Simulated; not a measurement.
**The tantalum atom (quartet): the correlation ladder, def2-TZVP**

Aim: climb from Hartree-Fock through coupled cluster and multireference methods for the tantalum atom (quartet) at one geometry and basis, and see what each rung misses.

Computed with an electronic-structure code, Gaussian basis. Level: def2-TZVP, core rule «outside noble gas», up to 4 orbitals frozen.

The runs, in order: UHF; CCSD(T) on ROHF; CCSD(T) on UHF; CISD; CCSDT(Q) on ROHF; CCSDT(Q) on UHF; CASSCF and MRCISD+Q, 5 electrons in 6 orbitals; CASSCF and MRCISD+Q(relaxed), 5 electrons in 6 orbitals; CASSCF and NEVPT4(SD), 5 electrons in 6 orbitals; CASSCF and NEVPT2, 5 electrons in 6 orbitals; Full CI.

## 1. The atom

A free atom, in its lowest state of this spin that the program finds. No spin-orbit coupling is included. Elements past krypton take def2 core potentials.

1 atom, charge 0, spin multiplicity 4.

In the tables R marks a restricted open-shell determinant and U an unrestricted one; 'valence' is the active space of 5 electrons in 6 orbitals; energies count from the table's Hartree-Fock row.

## 2. UHF

Input file in.yaml:

```yaml
crystal:
  periodic: [false, false, false]
  atoms:
    - {symbol: Ta, position_ang: [0.000000, 0.000000, 0.000000]}
basis:
  gaussian: {orbitals: def2-TZVP}
magnetization: {spin_polarized: true, initial_magnetization: 3}
hamiltonian: {xc: hf}
output: {orbitals: {seedname: orbitals}}
```

Launch:

```bash
> dft run in.yaml --threads 1 --pin off --events-out ev --progress --plain --max-ram 2393MiB
```

Output:

```text
Functional definition: HF
  name "HF"
  cite "Fock, Z. Phys. 61, 126 (1930) doi:10.1007/BF01340294"
  parent pbe
  exchange = exact_x
  correlation = 0
236 factors; integrals over basis functions are off by at most 2.5e-4 eV
mean field evaluation 1: about -1530.9344 eV, gradient 7.2e0 eV
mean field evaluation 2: about -1530.9362 eV, gradient 7.2e0 eV
mean field evaluation 4: about -1531.5430 eV, gradient 7.8e-1 eV
mean field evaluation 8: about -1531.5628 eV, gradient 5.4e-3 eV
mean field evaluation 16: about -1531.7377 eV, gradient 1.1e0 eV
mean field evaluation 32: about -1530.8500 eV, gradient 4.1e0 eV
mean field evaluation 64: about -1531.7065 eV, gradient 3.3e-1 eV
mean field evaluation 96: about -1531.5594 eV, gradient 3.0e-1 eV
mean field evaluation 128: about -1531.5770 eV, gradient 1.1e0 eV
mean field evaluation 160: about -1531.6452 eV, gradient 8.3e-1 eV
mean field evaluation 192: about -1531.4464 eV, gradient 3.8e0 eV
mean field evaluation 224: about -1531.5986 eV, gradient 3.5e-1 eV
mean field evaluation 256: about -1531.1978 eV, gradient 1.1e0 eV
mean field evaluation 288: about -1531.7367 eV, gradient 7.3e-1 eV
mean field evaluation 320: about -1531.5434 eV, gradient 7.8e-1 eV
mean field evaluation 352: about -1531.2943 eV, gradient 1.3e0 eV
mean field evaluation 384: about -1531.5692 eV, gradient 8.5e-1 eV
mean field evaluation 416: about -1531.5628 eV, gradient 9.5e-4 eV
mean field -1531.75152322 eV, -56.2908302200 hartree, gradient 2.4e-5 eV, S^2 3.775662; 5 other end points of the search recorded, 0 dependent functions left out
reference -1531.75152322 eV, -56.2908302200 hartree; 8, 5 occupied and 32, 35 virtual orbitals, 236 factors
Total energy: -1531.75152322 eV, -56.2908302200 hartree
```

Wall time 0.57 s (1 thread of Intel Xeon 6975P-C, shared host).

From the report: ⟨S²⟩ of the determinant 3.776 (pure quartet: 3.75).

## 3. CCSD(T) on ROHF

Input file in.yaml:

```yaml
crystal:
  periodic: [false, false, false]
  atoms:
    - {symbol: Ta, position_ang: [0.000000, 0.000000, 0.000000]}
basis:
  gaussian: {orbitals: def2-TZVP}
magnetization: {spin_polarized: false, initial_magnetization: 3}
correlation: {method: ccsd_t, electrons: outside_noble_gas}
```

The command is unchanged.

Output (excerpt; [...] marks lines left out):

```text
Functional definition: HF
  name "HF"
  cite "Fock, Z. Phys. 61, 126 (1930) doi:10.1007/BF01340294"
  parent pbe
[...]
236 factors; integrals over basis functions are off by at most 2.5e-4 eV
[...]
mean field -1531.58285292 eV, -56.2846317006 hartree, gradient 4.2e-6 eV, S^2 3.750000; 20 other end points of the search recorded, 0 dependent functions left out
[...]
determinant -1531.58285292 eV, -56.2846317006 hartree, with singles and doubles -1533.65926516 eV, -56.3609384430 hartree
determinant -1531.40471778 eV, -56.2780853550 hartree, with singles and doubles -1533.55567470 eV, -56.3571315639 hartree
determinant -1530.81788328 eV, -56.2565195847 hartree, with singles and doubles -1533.11602218 eV, -56.3409746316 hartree
determinant -1529.15591078 eV, -56.1954432219 hartree, with singles and doubles -1531.06847316 eV, -56.2657285931 hartree
[...]
determinant -1528.86101313 eV, -56.1846059332 hartree, with singles and doubles -1530.98706255 eV, -56.2627368084 hartree
determinant -1531.58285292 eV, -56.2846317006 hartree, with singles and doubles -1533.63565913 eV, -56.3600709374 hartree
determinant -1531.40471778 eV, -56.2780853550 hartree, with singles and doubles -1533.53189875 eV, -56.3562578138 hartree
determinant -1530.81788328 eV, -56.2565195847 hartree, with singles and doubles -1533.12168014 eV, -56.3411825580 hartree
4 core orbitals not correlated: weight in the atoms' cores, before any rotation towards them, 1.000 or more for the frozen orbitals, at most 0.000 for the correlated occupied ones
reference -1531.58285292 eV, -56.2846317006 hartree; 4, 1 occupied and 32, 35 virtual orbitals, 236 factors
second order -1.62145105 eV of doubles, -0.02880452 eV of singles
cycle   1  -2.05280608 eV  change    1.3e-7 eV  update   7.8e-6
[...]
cycle   3  -2.05280529 eV  change    6.4e-8 eV  update   5.9e-6
perturbative correction -0.09571141 eV, -0.0035173294 hartree
Total energy: -1533.73136961 eV, -56.3635882328 hartree
```

It took 2.7 s on 1 thread of Intel Xeon 6975P-C, shared host.

From the report: correlation -2.1485 eV; T1 0.023; largest double amplitude 0.10.

## 4. CCSD(T) on UHF

Input file in.yaml:

```yaml
crystal:
  periodic: [false, false, false]
  atoms:
    - {symbol: Ta, position_ang: [0.000000, 0.000000, 0.000000]}
basis:
  gaussian: {orbitals: def2-TZVP}
magnetization: {spin_polarized: true, initial_magnetization: 3}
correlation: {method: ccsd_t, electrons: outside_noble_gas}
```

Same command.

Output (excerpt; [...] marks lines left out):

```text
Functional definition: HF
  name "HF"
  cite "Fock, Z. Phys. 61, 126 (1930) doi:10.1007/BF01340294"
  parent pbe
[...]
236 factors; integrals over basis functions are off by at most 2.5e-4 eV
[...]
mean field -1531.75152322 eV, -56.2908302200 hartree, gradient 9.1e-6 eV, S^2 3.775662; 24 other end points of the search recorded, 0 dependent functions left out
determinant -1531.75152322 eV, -56.2908302200 hartree, with singles and doubles -1533.75014948 eV, -56.3642783800 hartree
determinant -1531.56276427 eV, -56.2838934564 hartree, with singles and doubles -1533.63806767 eV, -56.3601594495 hartree
determinant -1529.82499452 eV, -56.2200315961 hartree, with singles and doubles -1531.99885988 eV, -56.2999196744 hartree
determinant -1529.80487623 eV, -56.2192922626 hartree, with singles and doubles -1531.55740965 eV, -56.2836966777 hartree
[...]
determinant -1529.38095328 eV, -56.2037133814 hartree, with singles and doubles -1531.02828973 eV, -56.2642518793 hartree
determinant -1529.36522358 eV, -56.2031353257 hartree, with singles and doubles -1531.06079645 eV, -56.2654464791 hartree
determinant -1531.75152322 eV, -56.2908302200 hartree, with singles and doubles -1533.73217960 eV, -56.3636179992 hartree
determinant -1531.56276427 eV, -56.2838934564 hartree, with singles and doubles -1533.62127011 eV, -56.3595421507 hartree
4 core orbitals not correlated: weight in the atoms' cores, before any rotation towards them, 0.999 or more for the frozen orbitals, at most 0.000 for the correlated occupied ones
reference -1531.75152322 eV, -56.2908302200 hartree; 4, 1 occupied and 32, 35 virtual orbitals, 236 factors
second order -1.56664114 eV of doubles, -0.00000000 eV of singles
cycle   1  -1.98065582 eV  change    5.6e-7 eV  update   7.3e-6
[...]
cycle   3  -1.98065329 eV  change    1.2e-6 eV  update   5.1e-6
perturbative correction -0.08973565 eV, -0.0032977242 hartree
Total energy: -1533.82191216 eV, -56.3669156100 hartree
```

It took 2.6 s on 1 thread of Intel Xeon 6975P-C, shared host.

From the report: ⟨S²⟩ of the determinant 3.776 (pure quartet: 3.75); correlation -2.0704 eV; T1 0.022; largest double amplitude 0.10.

## 5. CISD

Input file in.yaml:

```yaml
crystal:
  periodic: [false, false, false]
  atoms:
    - {symbol: Ta, position_ang: [0.000000, 0.000000, 0.000000]}
basis:
  gaussian: {orbitals: def2-TZVP}
magnetization: {spin_polarized: false, initial_magnetization: 3}
correlation: {active_space: {ras: {orbitals: [1, 3, 32], electrons: 5, max_holes: 2, max_particles: 2}, fixed_orbitals: true}}
```

Same command.

Output (excerpt; [...] marks lines left out):

```text
Functional definition: HF
  name "HF"
  cite "Fock, Z. Phys. 61, 126 (1930) doi:10.1007/BF01340294"
  parent pbe
[...]
236 factors; integrals over basis functions are off by at most 2.5e-4 eV
[...]
mean field -1531.58285292 eV, -56.2846317006 hartree, gradient 4.2e-6 eV, S^2 3.750000; 15 other end points of the search recorded, 0 dependent functions left out
reference -1531.58285292 eV, -56.2846317006 hartree; 8, 5 occupied and 32, 35 virtual orbitals, 236 factors
state -1533.61241796 eV, -56.3592168403 hartree
Total energy: -1533.61241796 eV, -56.3592168403 hartree
```

Wall time 1.4 s (1 thread of Intel Xeon 6975P-C, shared host).

From the report: 8,084 determinants.

## 6. CCSDT(Q) on ROHF

Input file in.yaml:

```yaml
crystal:
  periodic: [false, false, false]
  atoms:
    - {symbol: Ta, position_ang: [0.000000, 0.000000, 0.000000]}
basis:
  gaussian: {orbitals: def2-TZVP}
magnetization: {spin_polarized: false, initial_magnetization: 3}
correlation: {method: ccsdt_q, electrons: outside_noble_gas}
```

The command is unchanged.

Output (excerpt; [...] marks lines left out):

```text
Functional definition: HF
  name "HF"
  cite "Fock, Z. Phys. 61, 126 (1930) doi:10.1007/BF01340294"
  parent pbe
[...]
369 factors; integrals over basis functions are off by at most 7.6e-7 eV
[...]
mean field -1531.58284266 eV, -56.2846313237 hartree, gradient 1.5e-6 eV, S^2 3.750000; 23 other end points of the search recorded, 0 dependent functions left out
[...]
determinant -1531.58284266 eV, -56.2846313237 hartree, with singles and doubles -1533.66323602 eV, -56.3610843696 hartree
determinant -1531.40470907 eV, -56.2780850348 hartree, with singles and doubles -1533.55429056 eV, -56.3570806978 hartree
determinant -1530.81787809 eV, -56.2565193943 hartree, with singles and doubles -1533.11241362 eV, -56.3408420197 hartree
determinant -1529.15590904 eV, -56.1954431581 hartree, with singles and doubles -1531.07169236 eV, -56.2658468964 hartree
[...]
determinant -1528.62622138 eV, -56.1759774956 hartree, with singles and doubles -1530.71122653 eV, -56.2526000216 hartree
determinant -1528.58269255 eV, -56.1743778407 hartree, with singles and doubles -1530.81312932 eV, -56.2563448800 hartree
determinant -1531.58284266 eV, -56.2846313237 hartree, with singles and doubles -1533.63566228 eV, -56.3600710533 hartree
determinant -1531.40470907 eV, -56.2780850348 hartree, with singles and doubles -1533.53189960 eV, -56.3562578451 hartree
4 core orbitals not correlated: weight in the atoms' cores, before any rotation towards them, 1.000 or more for the frozen orbitals, at most 0.000 for the correlated occupied ones
reference -1531.58284266 eV, -56.2846313237 hartree; 4, 1 occupied and 32, 35 virtual orbitals, 369 factors
second order -1.62148223 eV of doubles, -0.02880411 eV of singles
cycle   1  -1.90742615 eV  change   -2.6e-1 eV  update   6.8e-2
[...]
cycle  19  -2.19068770 eV  change   -2.3e-7 eV  update   5.9e-7
perturbative correction -0.00572603 eV, -0.0002104277 hartree
Total energy: -1533.77925640 eV, -56.3653480396 hartree
```

It took 5.5 s on 1 thread of Intel Xeon 6975P-C, shared host.

From the report: correlation -2.1964 eV; T1 0.024; largest double amplitude 0.10.

## 7. CCSDT(Q) on UHF

Input file in.yaml:

```yaml
crystal:
  periodic: [false, false, false]
  atoms:
    - {symbol: Ta, position_ang: [0.000000, 0.000000, 0.000000]}
basis:
  gaussian: {orbitals: def2-TZVP}
magnetization: {spin_polarized: true, initial_magnetization: 3}
correlation: {method: ccsdt_q, electrons: outside_noble_gas}
```

The command is unchanged.

Output (excerpt; [...] marks lines left out):

```text
Functional definition: HF
  name "HF"
  cite "Fock, Z. Phys. 61, 126 (1930) doi:10.1007/BF01340294"
  parent pbe
[...]
369 factors; integrals over basis functions are off by at most 7.6e-7 eV
[...]
mean field -1531.75151822 eV, -56.2908300361 hartree, gradient 3.9e-6 eV, S^2 3.775666; 28 other end points of the search recorded, 0 dependent functions left out
determinant -1531.75151822 eV, -56.2908300361 hartree, with singles and doubles -1533.75073477 eV, -56.3642998893 hartree
determinant -1531.56276006 eV, -56.2838933016 hartree, with singles and doubles -1533.63818135 eV, -56.3601636273 hartree
determinant -1530.94093681 eV, -56.2610417189 hartree, with singles and doubles -1533.17497961 eV, -56.3431412774 hartree
determinant -1529.82499352 eV, -56.2200315594 hartree, with singles and doubles -1532.00803334 eV, -56.3002567930 hartree
[...]
determinant -1529.36523738 eV, -56.2031358326 hartree, with singles and doubles -1531.07403090 eV, -56.2659328363 hartree
determinant -1529.34356837 eV, -56.2023395112 hartree, with singles and doubles -1531.07022659 eV, -56.2657930307 hartree
determinant -1531.75151822 eV, -56.2908300361 hartree, with singles and doubles -1533.73218174 eV, -56.3636180781 hartree
determinant -1531.56276006 eV, -56.2838933016 hartree, with singles and doubles -1533.62127424 eV, -56.3595423024 hartree
4 core orbitals not correlated: weight in the atoms' cores, before any rotation towards them, 0.999 or more for the frozen orbitals, at most 0.000 for the correlated occupied ones
reference -1531.75151822 eV, -56.2908300361 hartree; 4, 1 occupied and 32, 35 virtual orbitals, 369 factors
second order -1.56666414 eV of doubles, -0.00000000 eV of singles
cycle   1  -1.82382402 eV  change   -2.6e-1 eV  update   7.1e-2
[...]
cycle  19  -2.11099032 eV  change   -1.4e-7 eV  update   5.7e-7
perturbative correction -0.00521194 eV, -0.0001915353 hartree
Total energy: -1533.86772048 eV, -56.3685990347 hartree
```

Run time: 4.7 s. Hardware: 1 thread of Intel Xeon 6975P-C, shared host.

From the report: ⟨S²⟩ of the determinant 3.776 (pure quartet: 3.75); correlation -2.1162 eV; T1 0.023; largest double amplitude 0.11.

[end of part 1 of 2]
